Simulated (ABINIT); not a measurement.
# NbAu2 (P6/mmm) in ABINIT: further runs

The runs below take NbAu2 through single point, relaxation of cell and atoms, with LDA.

All numbers are computed with ABINIT 10.8.3 (patched build); they aren't measurements. Logs are shortened: lines on timing, memory, paths and dates and some standing lists are left out, and cuts for length are marked. The log counts tension as positive stress, the text compression.

## Step 1: The structure

It takes space group P6/mmm (No. 191, hexagonal). Conventional cell: a = 4.610 Å, b = 4.610 Å, c = 2.720 Å, α = 90.00°, β = 90.00°, γ = 120.00°. Around Au (site symmetry -6m2) lie 5 Au at 2.66 to 2.72 Å and 6 Nb at 2.99 Å. Nb (site symmetry 6/mmm) has 2 Nb at 2.72 Å and 12 Au at 2.99 Å as nearest neighbours.

## Step 2: Single point, LDA

File run.abi:

```
# Pseudopotentials
pp_dirpath "./"
pseudos "Au.upf, Nb.upf"

# Structure
acell 3*1.0
rprim
     8.7116374345     0.0000000000     0.0000000000
    -4.3558187173     7.5444993268     0.0000000000
     0.0000000000     0.0000000000     5.1400550590
ntypat 2
znucl 79 41
natom 3
typat 1 1 2
xred
     0.6666666667     0.3333333333     0.5000000000
     0.3333333333     0.6666666667     0.5000000000
     0.0000000000     0.0000000000     0.0000000000

# Plane-wave basis
ecut 35.0

# k points
kptopt 1
ngkpt 5 5 8
nshiftk 1
shiftk 0.0 0.0 0.0

# Exchange and correlation
ixc 7

# Bands and occupations
nband 31
occopt 3
tsmear 0.05 eV

# SCF cycle
nstep 100
tolvrs 1.0e-10

# Output
iomode 3
prtwf 0
prtden 0
prteig 0
prtebands 0
enunit 2
```

Potentials or basis: PseudoDojo NC SR LDA v0.4.1 standard.

On the command line:

```console
> mpirun --bind-to none -np 4 abinit run.abi > log 2>&1
```

run.abo:

```text
.Version 10.8.3 of ABINIT
 Symmetries : space group P6/m m m (#191); Bravais hP (primitive hexag.)
================================================================================
 Values of the parameters that define the memory need of the present run
     intxc =       0    ionmov =       0      iscf =       7    lmnmax =       7
     lnmax =       7     mgfft =      48  mpssoang =       4    mqgrid =    3001
     natom =       3  nloc_mem =       1    nspden =       1   nspinor =       1
    nsppol =       1      nsym =      24    n1xccc =    2501    ntypat =       2
    occopt =       3   xclevel =       1
       mpw =        3379          nfft =       69120          nkpt =          25
================================================================================
================================================================================

--------------------------------------------------------------------------------
------------- Echo of variables that govern the present computation ------------
--------------------------------------------------------------------------------
 -outvars: echo values of preprocessed input variables --------
            acell      1.0000000000E+00  1.0000000000E+00  1.0000000000E+00 Bohr
              amu      1.96966540E+02  9.29063800E+01
             ecut      3.50000000E+01 Hartree
           enunit           2
              ixc           7
         kptrlatt        5    0    0      0    5    0      0    0    8
          kptrlen      4.11204405E+01
            natom           3
            nband          31
            ngfft          48      48      30
             nkpt          25
            nstep         100
             nsym          24
           ntypat           2
           occopt           3
           prtden           0
        prtebands           0
           prteig           0
            prtwf           0
            rprim      8.7116374345E+00  0.0000000000E+00  0.0000000000E+00
                      -4.3558187173E+00  7.5444993268E+00  0.0000000000E+00
                       0.0000000000E+00  0.0000000000E+00  5.1400550590E+00
          spgroup         191
           tolvrs      1.00000000E-10
           tsmear      1.83746611E-03 Hartree
            typat      1  1  2
           xangst      2.3049999984E+00  1.3307923696E+00  1.3599999991E+00
                      -1.7639290588E-11  2.6615847391E+00  1.3599999991E+00
                       0.0000000000E+00  0.0000000000E+00  0.0000000000E+00
            xcart      4.3558187172E+00  2.5148331089E+00  2.5700275295E+00
                      -3.3333428267E-11  5.0296662179E+00  2.5700275295E+00
                       0.0000000000E+00  0.0000000000E+00  0.0000000000E+00
             xred      6.6666666667E-01  3.3333333333E-01  5.0000000000E-01
                       3.3333333333E-01  6.6666666667E-01  5.0000000000E-01
                       0.0000000000E+00  0.0000000000E+00  0.0000000000E+00
            znucl       79.00000   41.00000

================================================================================

 chkinp: Checking input parameters for consistency.

================================================================================
== DATASET  1 ==================================================================

--- !DatasetInfo
iteration_state: {dtset: 1, }
dimensions: {natom: 3, nkpt: 25, mband: 31, nsppol: 1, nspinor: 1, nspden: 1, mpw: 3379, }
cutoff_energies: {ecut:  35.0, pawecutdg:  -1.0, }
electrons: {nelect:   5.10000000E+01, charge:   0.00000000E+00, occopt:   3.00000000E+00, tsmear:   1.83746611E-03, }
meta: {optdriver: 0, ionmov: 0, optcell: 0, iscf: 7, paral_kgb: 0, }
...

 Exchange-correlation functional for the present dataset will be:
  LDA: Perdew-Wang 92 LSD fit to Ceperley-Alder data - ixc=7
  J.P.Perdew and Y.Wang, PRB 45, 13244 (1992)

 Real(R)+Recip(G) space primitive vectors, cartesian coordinates (Bohr,Bohr^-1):
 R(1)=  8.7116374  0.0000000  0.0000000  G(1)=  0.1147890  0.0662735  0.0000000
 R(2)= -4.3558187  7.5444993  0.0000000  G(2)=  0.0000000  0.1325469  0.0000000
 R(3)=  0.0000000  0.0000000  5.1400551  G(3)=  0.0000000  0.0000000  0.1945504
 Unit cell volume ucvol=  3.3782982E+02 bohr^3
 Angles (23,13,12)=  9.00000000E+01  9.00000000E+01  1.20000000E+02 degrees

 getcut: wavevector=  0.0000  0.0000  0.0000  ngfft=  48  48  30
         ecut(hartree)=     35.000   => boxcut(ratio)=   2.06891

--- Pseudopotential description ------------------------------------------------
- pspini: atom type   1  psp file is ./Au.upf
12 -1012 3 -1 1324                            pspcod,pspxc,lmax,lloc,mmax
     nproj     2     2     2     1

- pspini: atom type   2  psp file is ./Nb.upf
12 -1012 2 -1 1640                            pspcod,pspxc,lmax,lloc,mmax
     nproj     2     2     2     0

   4.08636535E+03                                ecore*ucvol(ha*bohr**3)
--------------------------------------------------------------------------------

================================================================================

--- !BeginCycle
iteration_state: {dtset: 1, }
solver: {iscf: 7, nstep: 100, nline: 4, wfoptalg: 0, }
tolerances: {tolvrs: 1.00E-10, }
...

     iter   Etot(hartree)      deltaE(h)  residm     vres2
 ETOT  1  -357.10076972445    -3.571E+02 1.913E-01 7.869E+02
 ETOT  2  -357.15058273770    -4.981E-02 5.847E-02 2.102E+03
 ETOT  3  -357.47490492445    -3.243E-01 1.035E-02 9.608E+00
 ETOT  4  -357.47742815558    -2.523E-03 2.234E-03 4.391E+00
 ETOT  5  -357.47795806973    -5.299E-04 2.160E-03 1.761E-01
 ETOT  6  -357.47798419672    -2.613E-05 2.904E-03 2.938E-03
 ETOT  7  -357.47798456023    -3.635E-07 9.083E-04 3.279E-04
 ETOT  8  -357.47798460333    -4.310E-08 1.414E-03 5.585E-07
 ETOT  9  -357.47798460342    -9.379E-11 2.420E-04 2.184E-09
 ETOT 10  -357.47798460343    -8.924E-12 4.172E-04 5.829E-11

 At SCF step   10       vres2   =  5.83E-11 < tolvrs=  1.00E-10 =>converged.

 Cartesian components of stress tensor (hartree/bohr^3)
  sigma(1 1)=  1.41619564E-04  sigma(3 2)=  0.00000000E+00
  sigma(2 2)=  1.41619565E-04  sigma(3 1)=  0.00000000E+00
  sigma(3 3)=  9.04914307E-05  sigma(2 1)=  2.38231481E-13

--- !ResultsGS
iteration_state: {dtset: 1, }
comment   : Summary of ground state results
lattice_vectors:
- [  8.7116374,   0.0000000,   0.0000000, ]
- [ -4.3558187,   7.5444993,   0.0000000, ]
- [  0.0000000,   0.0000000,   5.1400551, ]
lattice_lengths: [   8.71164,    8.71164,    5.14006, ]
lattice_angles: [ 90.000,  90.000, 120.000, ] # degrees, (23, 13, 12)
lattice_volume:   3.3782982E+02
convergence: {deltae: -8.924E-12, res2:  5.829E-11, residm:  4.172E-04, diffor: null, }
etotal    :  -3.57477985E+02
entropy   :   0.00000000E+00
fermie    :   5.45966164E-01
cartesian_stress_tensor: # hartree/bohr^3
- [  1.41619564E-04,   2.38231481E-13,   0.00000000E+00, ]
- [  2.38231481E-13,   1.41619565E-04,   0.00000000E+00, ]
- [  0.00000000E+00,   0.00000000E+00,   9.04914307E-05, ]
pressure_GPa:  -3.6652E+00
xred      :
- [  6.6667E-01,   3.3333E-01,   5.0000E-01, Au]
- [  3.3333E-01,   6.6667E-01,   5.0000E-01, Au]
- [  0.0000E+00,   0.0000E+00,   0.0000E+00, Nb]
cartesian_forces: # hartree/bohr
- [ -6.18172013E-29,  -2.73624696E-28,  -0.00000000E+00, ]
- [  6.18172013E-29,   8.32770815E-29,  -0.00000000E+00, ]
- [ -0.00000000E+00,   1.90347615E-28,  -0.00000000E+00, ]
force_length_stats: {min:   1.03713252E-28, max:   2.80520660E-28, mean:   1.91527176E-28, }
...

 Integrated electronic density in atomic spheres:
 ------------------------------------------------
 Atom  Sphere_radius  Integrated_density
    1        2.00000         15.57610639
    2        2.00000         15.57610639
    3        2.00000          9.39731227
================================================================================

 ----iterations are completed or convergence reached----

 Mean square residual over all n,k,spin=   10.871E-07; max=  41.718E-05
 reduced coordinates (array xred) for    3 atoms
       0.666666666667      0.333333333333      0.500000000000
       0.333333333333      0.666666666667      0.500000000000
       0.000000000000      0.000000000000      0.000000000000
 rms dE/dt=  1.1634E-27; max dE/dt=  3.2312E-27; dE/dt below (all hartree)
    1       0.000000000000      0.000000000000      0.000000000000
    2      -0.000000000000      0.000000000000      0.000000000000
    3       0.000000000000      0.000000000000      0.000000000000

 cartesian coordinates (angstrom) at end:
    1      2.30499999842088     1.33079236956904     1.35999999908210
    2     -0.00000000001764     2.66158473913807     1.35999999908210
    3      0.00000000000000     0.00000000000000     0.00000000000000

 cartesian forces (hartree/bohr) at end:
    1     -0.00000000000000    -0.00000000000000    -0.00000000000000
    2      0.00000000000000     0.00000000000000    -0.00000000000000
    3     -0.00000000000000     0.00000000000000    -0.00000000000000
 frms,max,avg= 1.1817148E-28 2.7362470E-28   0.000E+00  0.000E+00  0.000E+00 h/b

 cartesian forces (eV/Angstrom) at end:
    1     -0.00000000000000    -0.00000000000000    -0.00000000000000
    2      0.00000000000000     0.00000000000000    -0.00000000000000
    3     -0.00000000000000     0.00000000000000    -0.00000000000000
 frms,max,avg= 6.0766220E-27 1.4070348E-26   0.000E+00  0.000E+00  0.000E+00 e/A
 length scales=  1.000000000000  1.000000000000  1.000000000000 bohr
              =  0.529177210544  0.529177210544  0.529177210544 angstroms
 Fermi (or HOMO) energy (hartree) =   0.54597   Average Vxc (hartree)=  -0.51373
 Eigenvalues (hartree) for nkpt=  25  k points:
 kpt#   1, nband= 31, wtk=  0.00500, kpt=  0.0000  0.0000  0.0000 (reduced coord)
  -3.38275   -3.38201   -1.59400   -1.59400   -1.58681   -1.58681   -1.58510   -1.58380
  -1.49782   -0.62231   -0.62231   -0.58716    0.17397    0.26578    0.29333    0.32757
   0.32757    0.33474    0.33474    0.38166    0.38166    0.41730    0.41730    0.45046
   0.45872    0.45872    0.64180    0.64419    0.64419    0.76563    0.76563
      occupation numbers for kpt#   1
   2.00000    2.00000    2.00000    2.00000    2.00000    2.00000    2.00000    2.00000
   2.00000    2.00000    2.00000    2.00000    2.00000    2.00000    2.00000    2.00000
   2.00000    2.00000    2.00000    2.00000    2.00000    2.00000    2.00000    2.00000
   2.00000    2.00000    0.00000    0.00000    0.00000    0.00000    0.00000
 prteigrs : prtvol=0 or 1, do not print more k-points.

 Fermi (or HOMO) energy (eV) =  14.85650   Average Vxc (eV)= -13.97923
 Eigenvalues (   eV  ) for nkpt=  25  k points:
 kpt#   1, nband= 31, wtk=  0.00500, kpt=  0.0000  0.0000  0.0000 (reduced coord)
 -92.04934  -92.02914  -43.37482  -43.37482  -43.17940  -43.17940  -43.13287  -43.09731
 -40.75773  -16.93395  -16.93395  -15.97734    4.73397    7.23226    7.98181    8.91355
   8.91355    9.10873    9.10873   10.38548   10.38548   11.35539   11.35539   12.25751
  12.48230   12.48230   17.46422   17.52935   17.52935   20.83394   20.83394
 prteigrs : prtvol=0 or 1, do not print more k-points.

--- !EnergyTerms
iteration_state     : {dtset: 1, }
comment             : Components of total free energy in Hartree
kinetic             :  1.02852353491410E+02
hartree             :  6.22560275398891E+01
xc                  : -6.33143169311268E+01
Ewald energy        : -2.61795266790818E+02
psp_core            :  1.20959283397141E+01
local_psp           : -2.21971425762955E+02
non_local_psp       :  1.23993129908993E+01
internal            : -3.57477387122988E+02
'-kT*entropy'       : -5.97480443050203E-04
total_energy        : -3.57477984603431E+02
total_energy_eV     : -9.72747151347881E+03
band_energy         : -2.94406449296520E+01
...

 Cartesian components of stress tensor (hartree/bohr^3)
  sigma(1 1)=  1.41619564E-04  sigma(3 2)=  0.00000000E+00
  sigma(2 2)=  1.41619565E-04  sigma(3 1)=  0.00000000E+00
  sigma(3 3)=  9.04914307E-05  sigma(2 1)=  2.38231481E-13

-Cartesian components of stress tensor (GPa)         [Pressure= -3.6652E+00 GPa]
- sigma(1 1)=  4.16659143E+00  sigma(3 2)=  0.00000000E+00
- sigma(2 2)=  4.16659144E+00  sigma(3 1)=  0.00000000E+00
- sigma(3 3)=  2.66234981E+00  sigma(2 1)=  7.00901216E-09

== END DATASET(S) ==============================================================
================================================================================

 -outvars: echo values of variables after computation  --------
            acell      1.0000000000E+00  1.0000000000E+00  1.0000000000E+00 Bohr
           etotal     -3.5747798460E+02
            fcart     -6.1817201264E-29 -2.7362469640E-28 -0.0000000000E+00
                       6.1817201264E-29  8.3277081512E-29 -0.0000000000E+00
                      -0.0000000000E+00  1.9034761488E-28 -0.0000000000E+00
            rprim      8.7116374345E+00  0.0000000000E+00  0.0000000000E+00
                      -4.3558187173E+00  7.5444993268E+00  0.0000000000E+00
                       0.0000000000E+00  0.0000000000E+00  5.1400550590E+00
           strten      1.4161956425E-04  1.4161956459E-04  9.0491430665E-05
                       0.0000000000E+00  0.0000000000E+00  2.3823148114E-13
           xangst      2.3049999984E+00  1.3307923696E+00  1.3599999991E+00
                      -1.7639290588E-11  2.6615847391E+00  1.3599999991E+00
                       0.0000000000E+00  0.0000000000E+00  0.0000000000E+00
             xred      6.6666666667E-01  3.3333333333E-01  5.0000000000E-01
                       3.3333333333E-01  6.6666666667E-01  5.0000000000E-01
                       0.0000000000E+00  0.0000000000E+00  0.0000000000E+00
 Calculation completed.
```

Run time: 24 s. Hardware: 4 MPI ranks of Arm Neoverse V2, shared host; peak memory 0.28 GiB.

What came out:

| Quantity | Value |
| --- | --- |
| Free energy | -9727.4715 eV |
| Band gap on the k mesh | none (metal or under the smearing width) |
| Valence electrons inside the program's atomic spheres | Au 15.58; Nb 9.40 |

Caveat: the cutoff is too short for stress, so the log's stress isn't used. Spin-orbit coupling is left out, which matters for the levels of Au.

[end of part 1 of 2]
